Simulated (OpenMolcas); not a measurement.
# Cr³⁺ among point charges: CASSCF and CASPT2 levels and susceptibility, part 2 of 2

How does a field of 6 point charges split the states of Cr³⁺, and what χT follows?

OpenMolcas 26.06; ANO-RCC-VDZP, DKH2, active space 3 electrons in 5 orbitals (3d), orbitals: per spin and parity. Surroundings: 6 point charges of -2 e arranged as an octahedron (Oh), 1.94 Å from the ion. Earlier steps stand in the parts before.

### 6 CASPT2: IPEA 0.25, imaginary shift 0.1 (closed shells correlated: 3s 3p)

The input, a.inp:

```
>>> COPY JOB001 $Project.JobIph
&CASPT2
Multistate=10 1 2 3 4 5 6 7 8 9 10
NoMult
Frozen=2 3
IPEA=0.25
Imaginary=0.1
MaxIter=60
WThr=0.0 0.3 0.05
PrWF=0.5
NoMix
>>> COPY JOB002 $Project.JobIph
&CASPT2
Multistate=40 1 2 3 4 5 6 7 8 9 10 11 12 13 14 15 16 17 18 19 20 21 22
23 24 25 26 27 28 29 30 31 32 33 34 35 36 37 38 39 40
NoMult
Frozen=2 3
IPEA=0.25
Imaginary=0.1
MaxIter=60
WThr=0.0 0.3 0.05
PrWF=0.5
NoMix
```

What it wrote, shortened:

```text
[...]
      Active orbitals                            5   0
[...]
      E2 (Variational):          -0.2588813090
      Total energy:           -1057.8750713949
[...]
::    CASPT2 Root  1     Total energy:  -1057.87507139
::    CASPT2 Root  2     Total energy:  -1057.84757882
[...]
::    CASPT2 Root 27     Total energy:  -1057.70131025
::    CASPT2 Root 28     Total energy:  -1057.70126200
::    CASPT2 Root 29     Total energy:  -1057.69006325
::    CASPT2 Root 30     Total energy:  -1057.68696286
```

Time for this run: 3.1 s (1 thread of Intel Xeon Platinum 8375C at 2.90GHz (Ice Lake), shared host).

SS-CASPT2: lowest energy less the reference's lowest, -0.2589 hartree; reference weights 0.947 to 0.960.

Spin-free states, with their symmetry labels:

```
state  degeneracy  E (cm-1)  free-ion L (%)
  4A2           1         0         F (100)
  4T2           3      6036         F (100)
  4T1           3     10644          F (98)
   2E           2     17052          G (75)
  2T1           3     18007          G (68)
  2A1           1     20186         G (100)
  2T2           3     21370          G (78)
  4T1           3     21699          P (98)
  2T2           3     24519          H (72)
  2T1           3     25273          H (50)
   2E           2     26425          H (55)
  2T1           3     29439          P (48)
  2T2           3     32409          D (65)
  2T1           3     32709          H (80)
   2E           2     38141          D (46)
  2A2           1     40605         F (100)
  2T2           3     41330          F (96)
  2T1           3     44133          F (95)
   2E           2     60919          D (99)
  2T2           3     64594          D (96)
```

With spin-orbit coupling:

```json
{"E (cm-1)": "0", "Degeneracy": "4", "Label": "Γ8", "2S+1": "4", "g": ""}
{"E (cm-1)": "5940", "Degeneracy": "2", "Label": "Γ7", "2S+1": "4", "g": "2.83 2.83 2.83"}
{"E (cm-1)": "6010", "Degeneracy": "4", "Label": "Γ8", "2S+1": "4", "g": ""}
{"E (cm-1)": "6090", "Degeneracy": "4", "Label": "Γ8", "2S+1": "4", "g": ""}
{"E (cm-1)": "6130", "Degeneracy": "2", "Label": "Γ6", "2S+1": "4", "g": "2.47 2.47 2.47"}
{"E (cm-1)": "10460", "Degeneracy": "2", "Label": "Γ7", "2S+1": "4", "g": "0.87 0.87 0.87"}
{"E (cm-1)": "10490", "Degeneracy": "4", "Label": "Γ8", "2S+1": "4", "g": ""}
{"E (cm-1)": "10820", "Degeneracy": "4", "Label": "Γ8", "2S+1": "4", "g": ""}
{"E (cm-1)": "11020", "Degeneracy": "2", "Label": "Γ6", "2S+1": "4", "g": "4.43 4.43 4.43"}
{"E (cm-1)": "17050", "Degeneracy": "4", "Label": "Γ8", "2S+1": "2", "g": ""}
{"E (cm-1)": "17990", "Degeneracy": "4", "Label": "Γ8", "2S+1": "2", "g": ""}
{"E (cm-1)": "18110", "Degeneracy": "2", "Label": "Γ6", "2S+1": "2", "g": "0.37 0.37 0.37"}
{"E (cm-1)": "20270", "Degeneracy": "2", "Label": "Γ6", "2S+1": "2", "g": "2.77 2.77 2.77"}
{"E (cm-1)": "21290", "Degeneracy": "2", "Label": "Γ7", "2S+1": "2", "g": "1.69 1.69 1.69"}
{"E (cm-1)": "21430", "Degeneracy": "4", "Label": "Γ8", "2S+1": "2", "g": ""}
{"E (cm-1)": "21480", "Degeneracy": "2", "Label": "Γ6", "2S+1": "4", "g": "2.69 2.69 2.69"}
{"E (cm-1)": "21600", "Degeneracy": "4", "Label": "Γ8", "2S+1": "4", "g": ""}
{"E (cm-1)": "21870", "Degeneracy": "4", "Label": "Γ8", "2S+1": "4", "g": ""}
{"E (cm-1)": "21870", "Degeneracy": "2", "Label": "Γ7", "2S+1": "4", "g": "2.56 2.56 2.56"}
{"E (cm-1)": "24500", "Degeneracy": "4", "Label": "Γ8", "2S+1": "2", "g": ""}
{"E (cm-1)": "24680", "Degeneracy": "2", "Label": "Γ7", "2S+1": "2", "g": "3.01 3.01 3.01"}
{"E (cm-1)": "25070", "Degeneracy": "2", "Label": "Γ6", "2S+1": "2", "g": "0.86 0.86 0.86"}
{"E (cm-1)": "25470", "Degeneracy": "4", "Label": "Γ8", "2S+1": "2", "g": ""}
{"E (cm-1)": "26490", "Degeneracy": "4", "Label": "Γ8", "2S+1": "2", "g": ""}
```

Powder χT (cm³ K/mol): 1.64 at 2 K, 1.64 at 5 K, 1.64 at 10 K, 1.64 at 20 K, 1.65 at 50 K, 1.67 at 100 K, 1.69 at 150 K, 1.70 at 200 K, 1.72 at 250 K, 1.74 at 300 K.

### 7 The methods side by side

A. CASSCF
B. SS-CASPT2, IPEA 0.25, imaginary shift 0.1 (closed shells correlated: 3s 3p)

```csv
method,ground state,first state of that spin (cm-1),first gap with spin-orbit (cm-1),χT at 300 K
A,4A2,4T2 5637,5541.0,1.73
B,4A2,4T2 6036,5938.7,1.74
```

### 8 Outcome

The summary covers parts 1 to 2.

| quantity | value |
| --- | --- |
| method | SS-CASPT2, IPEA 0.25, imaginary shift 0.1 (closed shells correlated: 3s 3p) |
| spin-free ground state | 4A2, 1-fold in its orbital part |
| first state of the same spin within the active space | 4T2 at 6040 cm⁻¹ |
| lowest level | 4-fold Γ8 |
| next level | 5938.7 cm⁻¹ |
| χT at 300 K | 1.74 cm³ K/mol |
| effective moment at 300 K | 3.73 μB |

Cost by method:

```
                                              method  time of its own steps  time with the reference
                                           A. CASSCF                   12 s                     12 s
B. SS-CASPT2, IPEA 0.25, imaginary shift 0.1, +3s 3p                  3.1 s                     15 s
```

Times are of one thread on a shared host.

The spin-free ground state (4A2) comes to 100 % from free-ion F terms and keeps the highest spin of the shell. χT at 300 K is 1.74, against 1.88 cm³ K/mol for the spin alone; near agreement at one temperature doesn't show that the orbital moment is quenched. CASPT2 does not keep the components of a term degenerate, and the means are used. The field of point charges can differ much from that of real complexes. This is an electrostatic model: the charges have no orbitals.
